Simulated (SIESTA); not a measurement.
# MgCdS2 under changes of volume

One of the cells (19.911 Å³/atom); the others are scaled copies at fixed shape and fractional positions:

```
Cd S Mg
1.0
     3.83289    0.00000    0.00000
     0.00000    3.83289    0.00000
     0.00000    0.00000    5.42137
Cd S Mg
1 2 1
Direct
  0.00000 0.00000 0.00000
  0.50000 0.50000 0.00000
  0.00000 0.00000 0.50000
  0.50000 0.50000 0.50000
```

The cell comes from a database or a generator and needn't be the stable form of this composition.

| Item | Value |
| --- | --- |
| Program | SIESTA 5.4.2 |
| Functional | PBEsol |
| Potentials or basis | PseudoDojo 0.4 standard (PBEsol files) |
| Basis | DZP (energy shift 0.003 Ry; two zetas on semicore shells) |
| Grid cutoff | 800 Ry |
| Energy shift | 0.003 Ry |
| k mesh | 7 × 7 × 5 |
| Occupations | fermi-dirac, width 0.05 eV |
| Spin | no spin polarisation |

```tsv
volume (Å³/atom)	energy over the lowest point (meV/atom)	pressure (GPa)	gap on the mesh (eV)
18.350	4.45	2.8	0.71
18.740	0.00	0.9	0.71
19.131	0.03	-0.8	0.71
19.911	11.11	-3.7	0.70
20.302	21.54	-4.9	0.68
20.692	?	?	?
```

Problem. What does the run at 20.692 Å³/atom give?

Solution. Energy over the lowest point 34.72 meV/atom; pressure -5.9 GPa; gap on the mesh 0.65 eV.

Worked out: A Birch-Murnaghan fit of order 3 (a polynomial in V^(-2/3)) to the other rows has its minimum at 18.94 Å³/atom with B0 = V·E''(V) = 82 GPa and B' = 4.6 at fixed shape and positions, which overstates the stiffness. It gives 34.65 meV/atom at 20.692 Å³/atom, against the run's 34.72, and -dE/dV = -5.9 GPa, against -5.9. 

Energies are extrapolated to zero smearing.

Caveats: an odd mesh through Γ misses points on the zone boundary, where band edges often lie; the basis of atomic orbitals isn't converged, which shifts pressures, moduli and gaps. Spin-orbit coupling on Cd is left out.

Time and hardware: 6 timed runs behind this (PBEsol single point; inputs of 4 atoms) took 2 to 2.4 min of wall time each (median 2.2 min), on one thread of AMD EPYC 7571. Launch command of the longest: `siesta MgCdS2.fdf > MgCdS2.out 2>&1`. The hosts were shared, so the times are rough.
